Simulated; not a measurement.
# SrMn2As2 (P-3m1): probes of nuclei, edges and cores

Aim: for SrMn2As2 (P-3m1) in the cell below, make these runs: field gradients and densities at the nuclei; the cell as listed in the source, atoms relaxed.

Computed with an electronic-structure code (DFT PBE, scalar-relativistic, plane waves, PAW, unless a step's input says otherwise).

## (1) The system as given

Symmetry: P-3m1, No. 164, trigonal system. The conventional cell has a = 4.228 Å, b = 4.228 Å, c = 7.271 Å, α = 90.00°, β = 90.00°, γ = 120.00°. Around Sr (site symmetry -3m) lie 6 As at 3.16 Å. Around Mn (site symmetry 3m) lie 4 As at 2.44 to 2.58 Å. Around As (site symmetry 3m) lie 4 Mn at 2.44 to 2.58 Å and 3 Sr at 3.16 Å.

As a file:

```xyz
5
Lattice="4.2282 0.0000 0.0000 -2.1141 3.6618 0.0000 0.0000 0.0000 7.2713" Properties=species:S:1:pos:R:3 pbc="T T T"
Sr    0.0000    0.0000    0.0000
Mn    2.1141    1.2206    2.8274
Mn    0.0000    2.4412    4.4439
As    2.1141    1.2206    5.2656
As    0.0000    2.4412    2.0057
```

An earlier run at PBE left this cell at 22.516 Å³/atom and -0.02 GPa (12×12×6 mesh). The large moments point both ways and cancel.

## (2) Field gradients and densities at the nuclei

File input.yaml:

```yaml
crystal:
  lattice:
    - [4.2282353212, 0.0, 0.0]
    - [-2.1141176606, 3.6617592013, 0.0]
    - [0.0, 0.0, 7.2712994022]
  atoms:
    - { symbol: Sr, position: [0.0, 0.0, 1.5051e-06] }
    - { symbol: Mn, position: [0.6666666667, 0.3333333333, 0.3888446969], spin: 3.92 }
    - { symbol: Mn, position: [0.3333333333, 0.6666666667, 0.6111544779], spin: -3.92 }
    - { symbol: As, position: [0.6666666667, 0.3333333333, 0.7241606931] }
    - { symbol: As, position: [0.3333333333, 0.6666666667, 0.2758386271] }
basis:
  ecutwfc: 420
  ecutrho_ratio: 4
kpoints:
  mp_grid: { grid: [12, 12, 6] }
hamiltonian:
  xc: pbe
  pseudopotentials: { kind: paw, frozen_core: stored }
scf:
  occupations: { method: gaussian, width: 0.05 }
  lower_state_search: "off"
output:
  forces: true
  stress: true
  eigenvalues: true
  populations: true
  efg:
    contact_densities: true
    quadrupole_moments_barn: { Mn: 0.33, Sr: 0.305, As: 0.311 }
magnetization:
  spin_polarized: true
checkpoint:
  read: start.run
  write: ck
  compress: false
  write_wavefunctions: false
  write_every: 100000
```

The run starts from a saved state of the same cell, the folder start.run.

The run is started by

```console
$ dft run input.yaml --threads 1 --pin off --max-ram 2560MiB --backend cpu --events-out ev --progress --plain --runs-dir out
```

Log:

```text
Warning: checkpoint.read: spin seed differs: saved 9107c4a4d2f3…, current f976df0b66a6…; the loaded state replaces the seed-built initial guess (but the starting_ns of a DFT+U solve that opens without the state's occupation matrices), so the run may converge into the producing seed's basin, or, where the symmetry group that follows from this deck's starting moments and starting_ns does not hold the saved magnetisation, lose that magnetisation at its first build. Where atoms have moved since the state was saved, this difference can also decide whether moments are moved with them. A self-consistent run of this deck without the state starts from its starting moments and, under a DFT+U term, its starting_ns
Warning: RAYON_NUM_THREADS=1 ignored (pool sized by the plan → 1); use --threads N
Sr: output.efg is read without spin–orbit coupling, which moves field gradients at and beside such atoms by some per cent and up to a factor of two; PAW files take it under magnetization.noncollinear and magnetization.spin_orbit
Engine: dft, x86_64-unknown-linux-gnu
Pseudopotentials: kind: paw
Pseudopotential: Sr, paw, valence charge 10, recommended cutoff 420 eV (normal), Sr.paw
Pseudopotential: Mn, paw, valence charge 15, recommended cutoff 420 eV (normal), Mn.paw
Pseudopotential: As, paw, valence charge 15, recommended cutoff 420 eV (normal), As.paw
Functional definition: PBE
  parameter kappa = 0.804
  parameter beta = 0.06672455060314922
  exchange = pbe_x(kappa = kappa, mu = beta*pi^2/3)
  correlation = pbe_c(beta = beta)
Crystal: 5 atoms, lattice volume = 112.580 Å³
Basis set: ecut = 420 eV, 2215 PW (Γ), exchange–correlation on 60×60×100 points (8 copies of the dense FFT grid, shifted against one another)
Bands: 47, of which v1, the nominal top of the filled ones, is band 35 counted from 1 (34 counted from 0)
Symmetry: 6 space group operations
Space group: P3m1 (ITA 156), of the structure as read, at distance tolerance 4.8e-5 Å
Magnetic group: BNS 164.87 (UNI 1317), of the structure as read, at distance tolerance 4.8e-5 Å
k-points: 100 of 864 (time reversal used)
Non-local potential: Sr, projectors of the file, l = 0: 3, l = 1: 2, l = 2: 2
Non-local potential: Mn, projectors of the file, l = 0: 3, l = 1: 2, l = 2: 3, l = 3: 1
Non-local potential: As, projectors of the file, l = 0: 2, l = 1: 2, l = 2: 3, l = 3: 1
PAW form: soft (Blöchl's): semilocal exchange-correlation on the pseudo side does not see the compensation charge
PAW one-centre angular grid: Sr, 110 points (default); XC on 64 Gauss nodes
PAW one-centre angular grid: Mn, 590 points (default); XC on 64 Gauss nodes
PAW one-centre angular grid: As, 590 points (default); XC on 64 Gauss nodes
Initial density: read from a saved state, or passed on in memory by an earlier SCF of this step, an earlier step, the calling program or the single point that the run made first
Stability of the state it starts from, as read at its close in the collinear treatment: not read negative (Ritz values of 1 − χ₀K, real part plus size of imaginary part, from 0.88 to 0.90, by its mixing steps under the symmetry group of the SCF that read it); its run was given moments
Starting moments: Σ|m| = 7.84 μB on 2 of 5 sites; this step starts from the density that it was given
Initial wavefunctions: pseudopotential atomic-orbital guess
Functional: x = pbe(κ = 0.804, μ = 0.2195149727645171), c = pbe(β = 0.06672455060314922)
iter 1 solved again at ethr=1.60e-5 eV; its pass at ethr=3.10e-3 eV (dr2=1.12e-2 eV) is discarded
SCF iter   1: F=—  HF=-21057.023369 eV  |F-HF|=—  |Δ(HF+E_count)|=         —  Δρ=6.36e-6 (↑6.36e-6 ↓6.22e-6)  dr2=2.27e-7  dr2_m=5.10e-10  M=-0.000 μB ∫|m|=8.219 μB  β_m=0.30  ethr=1.60e-5  ⟨swp⟩=2.4  Hψ=57921  notcnv=0
eigensolver tolerance schedule: the retry pair's looser diagonalisation over-reported the residual by 49470.27 of it (diagonalisation noise at an unbounded share of the residual, at the tolerance the schedule requests for it); recorded, not acted on — ethr = c·dr2/N_el stays at c = 1.0e-1
preconditioner: auto → Resta (q_TF=auto, 2.521 Å⁻¹)  ε∞=5.3  [insulator: Δε(μ)=0.051 eV  Ē_g=9.567 eV  σ=0.050 eV  W_gap=0.51  n_scr=34 (ndim 8)  ℏωp=19.8 eV  f_vac=0.012  D(μ)=0.82/eV (n_scr^D=2)  ε∞_Penn≈5.3]
spin=Collinear: Resta preconditioning applied to the charge; magnetization (m = ρ↑ − ρ↓) channel mixes plain (no charge-response kernel on spin).
SCF iter   2: F=—  HF=-21057.023394 eV  |F-HF|=—  |Δ(HF+E_count)|=   2.47e-5  Δρ=1.95e-6 (↑1.95e-6 ↓1.90e-6)  dr2=2.02e-8  dr2_m=1.67e-10  M=-0.000 μB ∫|m|=8.219 μB  β_m=0.27  ethr=1.43e-10  ⟨swp⟩=5.3  Hψ=58528  notcnv=0
SCF iter   3: F=-21057.023394 eV  HF=-21057.023394 eV  |F-HF|=8.83e-9  |Δ(HF+E_count)|=   3.43e-9  Δρ=1.47e-6 (↑1.47e-6 ↓1.44e-6)  dr2=1.15e-8  dr2_m=5.54e-11  M=-0.000 μB ∫|m|=8.219 μB  ethr=2.88e-11  ⟨swp⟩=2.0  Hψ=24460  notcnv=0
SCF 1 converged in 3 iterations: F = -21057.023394 eV  dr2 = 1.15e-8
SCF converged after 3 iterations
Magnetization: -0.0000 μB (35.0000 up, 35.0000 down)
Absolute magnetization: 8.2232 μB (∫|ρ↑−ρ↓|, with the PAW one-centre terms)
Spin contamination: 4.0732 ħ² per cell (⟨S²⟩ above its minimum at these occupations)
Per-site moments (μB) at R_I (Å): [(2.4727777446538584e-7, 1.3032737756831194), (3.5591436492588033, 1.0057504886208277), (-3.5591462339687228, 1.0057500525064675), (0.006508318820376958, 1.0057504886208277), (-0.00650717998693211, 1.0057500525064675)]
Free energy (F): -21057.023394 eV
Harris-Foulkes:  -21057.023394 eV  (|F-HF|=8.83e-9)
Internal energy: -21057.022371 eV  (E = F + TS)
E sigma→0 (E₀):  -21057.022883 eV
Entropy (-TS):   -0.001023 eV (-0.205 meV/atom)
Fermi energy:    10.358852 eV
--- Per-component energies (eV) ---
  E_band       = -1155.694685
  E_kinetic    = 1056.225050
  E_local      = -10031.200692  (includes V_loc(G=0)·N_el)
  E_nonlocal   = -642.698876
  E_hartree    = 4629.417013
  E_xc         = -556.933897
  E_vxc        = -608.693569  (∫ρ·V_xc dr)
  E_paw        = -8974.489123  (= ΣΔE_a)
  E_vpaw       = -188.166169  (= ΣTr[D̂ρ^β])
  E_aug_tail   = -0.000006  (compensation charges beyond the density's cutoff)
  E_ewald      = -6537.341841
  E_smearing   = -0.001023  (= −TS)
  E_closure    = -0.000000  (closes the sum)
  Σ components = -21057.023394   (vs F -21057.023394, Δ=0.00e0)
--- Forces (eV/Å), atoms counted from 1 ---
  atom   1  Sr    -0.00000000    -0.00000000    -0.00006017
  atom   2  Mn     0.00000000     0.00000000     0.00732233
  atom   3  Mn     0.00000000    -0.00000000    -0.00728577
  atom   4  As     0.00000000     0.00000000     0.00517520
  atom   5  As     0.00000000    -0.00000000    -0.00515060
  max |Σ_I F_I| component: 9.98e-7 eV/Å
--- Stress (GPa, compression-positive) ---
       -0.011147       0.000000       0.000000
        0.000000      -0.011147       0.000000
        0.000000       0.000000      -0.028014
  P = ⅓ Tr σ = -0.0168 GPa (-0.168 kbar)
--- PAW observables at the nuclei: V_zz in 10²¹ V/m², potentials from the cell's mean, atoms counted from 1 ---
  atom   1  Sr V_zz =    -1.504798   η = 0.0000   by run symmetry: allowed   C_q = -11.0977 MHz
            electrostatic potential = -5509.810304 V   contact ρ = 401066.996463 e/Å³   contact ρ_s (e/Å³): all electrons -0.000017, valence -0.000017
  atom   2  Mn V_zz =    -2.277232   η = 0.0000   by run symmetry: allowed   C_q = -18.1709 MHz
            electrostatic potential = -3029.293079 V   contact ρ = 87790.111409 e/Å³   contact ρ_s (e/Å³): all electrons -0.535851, valence +7.030705
  atom   3  Mn V_zz =    -2.277195   η = 0.0000   by run symmetry: allowed   C_q = -18.1706 MHz
            electrostatic potential = -3029.293065 V   contact ρ = 87790.111432 e/Å³   contact ρ_s (e/Å³): all electrons +0.535845, valence -7.030719
  atom   4  As V_zz =    -2.575361   η = 0.0000   by run symmetry: allowed   C_q = -19.3666 MHz
            electrostatic potential = -4516.266896 V   contact ρ = 235488.630359 e/Å³   contact ρ_s (e/Å³): all electrons -0.833901, valence -0.823006
  atom   5  As V_zz =    -2.575400   η = 0.0000   by run symmetry: allowed   C_q = -19.3669 MHz
            electrostatic potential = -4516.266895 V   contact ρ = 235488.630217 e/Å³   contact ρ_s (e/Å³): all electrons +0.833907, valence +0.823009
--- Band table (eV; the first three rows and the last of 200) ---
  k-point 0 ↑: bands = ["-71.0300", "-67.0596", "-39.8470", "-39.8470", "-39.6455", "-35.9334", "-35.8604", "-35.8604", "-25.1509", "-24.8118", "-24.8118", "-24.8055", "-24.8040", "-24.8040", "-24.7939", "-24.7932", "-24.7932", "-24.7919", "-24.7919", "-7.2785", "-7.1350", "-7.1350", "-1.3723", "-0.3436", "5.6081", "6.5287", "6.5287", "6.8642", "7.2287", "7.2287", "8.4913", "8.4913", "9.6133", "10.4455", "10.4455", "11.2985", "11.2985", "11.6388", "12.1742", "12.8850", "12.9011", "12.9011", "13.7125", "13.7125", "13.7547", "14.5156", "14.5156"]
  k-point 1 ↑: bands = ["-71.0300", "-67.0596", "-39.8470", "-39.8470", "-39.6455", "-35.9334", "-35.8604", "-35.8604", "-25.1509", "-24.8118", "-24.8118", "-24.8055", "-24.8039", "-24.8039", "-24.7939", "-24.7932", "-24.7932", "-24.7919", "-24.7919", "-7.2794", "-7.1350", "-7.1350", "-1.3212", "-0.4127", "5.6921", "6.5241", "6.5241", "6.8493", "7.2285", "7.2285", "8.5180", "8.5180", "9.4372", "10.4045", "10.4045", "11.3070", "11.3070", "11.4953", "12.4849", "12.7861", "12.7861", "13.0743", "13.6992", "13.7824", "13.7824", "14.6851", "14.6851"]
  k-point 2 ↑: bands = ["-71.0300", "-67.0596", "-39.8470", "-39.8470", "-39.6455", "-35.9334", "-35.8604", "-35.8604", "-25.1509", "-24.8118", "-24.8118", "-24.8055", "-24.8039", "-24.8039", "-24.7939", "-24.7932", "-24.7932", "-24.7919", "-24.7919", "-7.2812", "-7.1350", "-7.1350", "-1.1879", "-0.5810", "5.8823", "6.5151", "6.5151", "6.8021", "7.2282", "7.2282", "8.5739", "8.5739", "9.1177", "10.3180", "10.3180", "11.3369", "11.3369", "11.4232", "12.5893", "12.5893", "12.7183", "13.3557", "13.8718", "13.8718", "13.9535", "15.1499", "15.1499"]
  k-point 99 ↓: bands = ["-71.0299", "-67.0595", "-39.8478", "-39.8477", "-39.6455", "-35.9332", "-35.8613", "-35.8611", "-25.1416", "-24.8120", "-24.8110", "-24.8052", "-24.8043", "-24.8016", "-24.7937", "-24.7931", "-24.7930", "-24.7921", "-24.7901", "-7.2939", "-7.2931", "-7.1945", "-0.2976", "-0.2795", "5.8898", "5.9816", "6.4024", "6.8926", "7.0601", "7.4122", "7.4708", "8.1954", "8.2214", "8.6669", "8.8070", "10.7927", "11.0120", "11.2575", "11.8179", "11.8498", "13.5657", "13.5990", "14.7067", "16.0228", "16.0350", "16.3535", "16.5680"]
--- Löwdin populations: 5 sites ---
  site symbol       q [e]    m [muB]
     0     Sr      8.4321    -0.0000
     1     Mn     14.2394     3.9298
     2     Mn     14.2394    -3.9298
     3     As     16.2142    -0.0207
     4     As     16.2142     0.0207
  spilling = 0.009440 (of n_electrons = 70.000000)
```

It took 69 s on 1 thread of Intel Xeon Platinum 8488C (Sapphire Rapids), shared host; peak memory 0.93 GiB.

In short: volume 22.516 Å³/atom, pressure -0.02 GPa, no gap, moments in the atoms' spheres Mn 3.56, -3.56 μB.

| site | Vzz (10²¹ V/m²) | η | isotope | CQ (MHz) |
| --- | --- | --- | --- | --- |
| Sr1 | -1.505 | 0.00 | 87Sr | -11.10 |
| Mn2 | -2.277 | 0.00 | 55Mn | -18.17 |
| Mn3 | -2.277 | 0.00 | 55Mn | -18.17 |
| As4 | -2.575 | 0.00 | 75As | -19.37 |
| As5 | -2.575 | 0.00 | 75As | -19.37 |

(Continued in part 2 of 2.)
